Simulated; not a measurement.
# C₂HCl₅: up Jacob's ladder to CCSD(T)

How much do the methods differ for C₂HCl₅? The plan is to run it at one geometry with functionals of several rungs and with coupled cluster. The yardstick is the atomisation energy at the CCSD(T) limit.

Method: functionals in def2-TZVPP, the program's frozen cores in correlated methods; program: unnamed code, Gaussian basis.

Plan: LDA (SPW92), PBE-D4, revPBE-D4, BLYP-D4, r2SCAN-D4, B97M-V, PBE0-D4, B3LYP-D4, r2SCANh-D4, r2SCAN0-D4, HSE06-D4, BHLYP-D4, CAM-B3LYP-D4, LC-ωPBE, ωB97X-V, ωB97M-V, B2PLYP, PBE-QIDH; CCSD(T)/def2-SVP; CCSD(T)/def2-TZVPP; MP2/def2-QZVPP; extrapolation to the limit; RPA on PBE.

### 1 Structure used throughout

All runs share one geometry, relaxed beforehand with PBE0-D4 in a triple-zeta def2 set.

SMILES `ClC(Cl)C(Cl)(Cl)Cl`, 8 atoms, charge 0, spin multiplicity 1.

Atoms are counted from 1 here; the program's logs count them from 0.

Bond lengths: Cl1–C2 1.759 Å, C2–Cl3 1.759 Å, C2–C4 1.545 Å, C2–H8 1.088 Å, C4–Cl5 1.756 Å, C4–Cl6 1.769 Å, C4–Cl7 1.769 Å. Angles: Cl1–C2–Cl3 110.5°, Cl1–C2–C4 111.6°, Cl1–C2–H8 107.8°, Cl3–C2–C4 111.6°, Cl3–C2–H8 107.8°, C4–C2–H8 107.4°, C2–C4–Cl5 111.7°, C2–C4–Cl6 108.2°, C2–C4–Cl7 108.2°, Cl5–C4–Cl6 110.1°, Cl5–C4–Cl7 110.1°, Cl6–C4–Cl7 108.4°.

Coordinates:

```xyz
8
C2HCl5
Cl   -1.0376   -0.2129    1.8836
C    -0.7746    0.0176    0.1597
Cl   -1.6063   -1.2278   -0.7630
C     0.7310    0.0690   -0.1836
Cl    1.5399   -1.4361    0.2198
Cl    0.8935    0.4023   -1.9129
Cl    1.4578    1.4093    0.7129
H    -1.2039    0.9784   -0.1165
```

### 2 LDA

This LDA is Slater exchange with PW92 correlation.

Input file in.yaml:

```yaml
crystal:
  periodic: [false, false, false]
  atoms:
    - {symbol: Cl, position_ang: [-1.037554, -0.212856, 1.883586]}
    - {symbol: C, position_ang: [-0.774574, 0.017582, 0.159705]}
    - {symbol: Cl, position_ang: [-1.606282, -1.227756, -0.763020]}
    - {symbol: C, position_ang: [0.730987, 0.069030, -0.183552]}
    - {symbol: Cl, position_ang: [1.539933, -1.436060, 0.219774]}
    - {symbol: Cl, position_ang: [0.893538, 0.402330, -1.912930]}
    - {symbol: Cl, position_ang: [1.457812, 1.409281, 0.712947]}
    - {symbol: H, position_ang: [-1.203860, 0.978449, -0.116511]}
basis:
  gaussian: {orbitals: def2-TZVPP}
hamiltonian: {xc: lda}
output: {orbitals: {seedname: orbitals}}
```

Command:

```sh
dft run in.yaml --threads 2 --pin off --events-out ev --progress --plain --max-ram 32768MiB --backend cuda --devices 0, --max-vram 18GiB
```

Further steps of the session: PBE-D4 (GGA); revPBE-D4 (GGA); BLYP-D4 (GGA); r2SCAN-D4 (meta-GGA); B97M-V (meta-GGA); PBE0-D4 (hybrid); B3LYP-D4 (hybrid); r2SCANh-D4 (hybrid); r2SCAN0-D4 (hybrid); HSE06-D4 (hybrid); BHLYP-D4 (hybrid); CAM-B3LYP-D4 (range-separated); LC-ωPBE (range-separated); ωB97X-V (range-separated); ωB97M-V (range-separated); B2PLYP (double hybrid); PBE-QIDH (double hybrid); CCSD(T) in def2-SVP; CCSD(T) in def2-TZVPP; MP2 in def2-QZVPP; RPA on PBE orbitals.

**Question.** What will the summary of the whole plan be? Wanted: atomisation energy, CCSD(T)/CBS; farthest beyond LDA; mean size of error, GGA; mean size of error, meta-GGA; mean size of error, hybrid; mean size of error, range-separated; mean size of error, double hybrid; gap, smallest and largest; T1 diagnostic.

The runs gave:

```
                               quantity                                      value
        atomisation energy, CCSD(T)/CBS                              2472.2 kJ/mol
 functionals within 12.4 kJ/mol (0.5 %)                        r2SCANh-D4, ωB97X-V
                    farthest beyond LDA                   BHLYP-D4 (-173.9 kJ/mol)
                mean size of error, GGA                                77.4 kJ/mol
           mean size of error, meta-GGA                                26.6 kJ/mol
             mean size of error, hybrid                                64.2 kJ/mol
    mean size of error, range-separated                                28.4 kJ/mol
      mean size of error, double hybrid                                47.7 kJ/mol
              gap, smallest and largest  5.24 eV (LDA (SPW92)), 13.16 eV (LC-ωPBE)
                          T1 diagnostic                                     0.0098
triples share of the correlation energy                                      4.6 %
```

**Reading.** LDA overbinds by 574.7 kJ/mol (23 %). PBE-D4 is off by +143.6 kJ/mol. Double hybrids carry the basis error of their MP2 part in triple zeta, and no dispersion term here, so their miss is partly the set-up's. Taken by rung, meta-GGA functionals do best (26.6 kJ/mol on average) and GGA ones worst beyond LDA (77.4 kJ/mol). The gap between the best rungs is small, so their order is not settled. Misses under about 12.4 kJ/mol are within the doubt on the reference itself, which lacks core-valence correlation, relativity and higher excitations. Hartree-Fock recovers 63 % of the binding; the rest is correlation. CCSD(T) in def2-SVP is off by -203.0 kJ/mol, so the small basis spoils what the method gains. The gap grows from 5.2 to 13.2 eV across the functionals, mostly with the share of exact exchange. Against the measured enthalpy of formation, CCSD(T)/CBS is off by -22.1 kJ/mol and PBE-D4 by -165.7 kJ/mol. Left out at every level are anharmonicity, which would lower the calculated values a little, and the spin-orbit lowering of the Cl, C atoms, which would raise them by several kJ/mol an atom or more for Cl, Br and I; core-valence correlation, missing in the reference, would lower it.

**Sources of the measured values.**

From CRC Handbook of Chemistry and Physics, for the gas of C2HCl5 at 298.15 K: enthalpy of formation -142 kJ/mol.

Time and hardware: 23 of the runs behind this (inputs of 8 atoms) took 3.1 to 56 s of wall time each (median 6.5 s), on one NVIDIA H100 GPU, with 2 threads of AMD EPYC 7R13. Of these: BLYP-D4/def2-TZVPP single point, 3.1 s; MP2/def2-QZVPP single point, 6 s; PBE0-D4/def2-TZVPP single point, 6.5 s; wB97X-V/def2-TZVPP single point, 8 s; LC-wPBE/def2-TZVPP single point, 9 s; PBE0-D4/def2-TZVP vibrational analysis, 56 s. The times give a sense of scale, and aren't a controlled comparison. The hosts and some GPUs were shared, so the times are rough. The program was a development build.
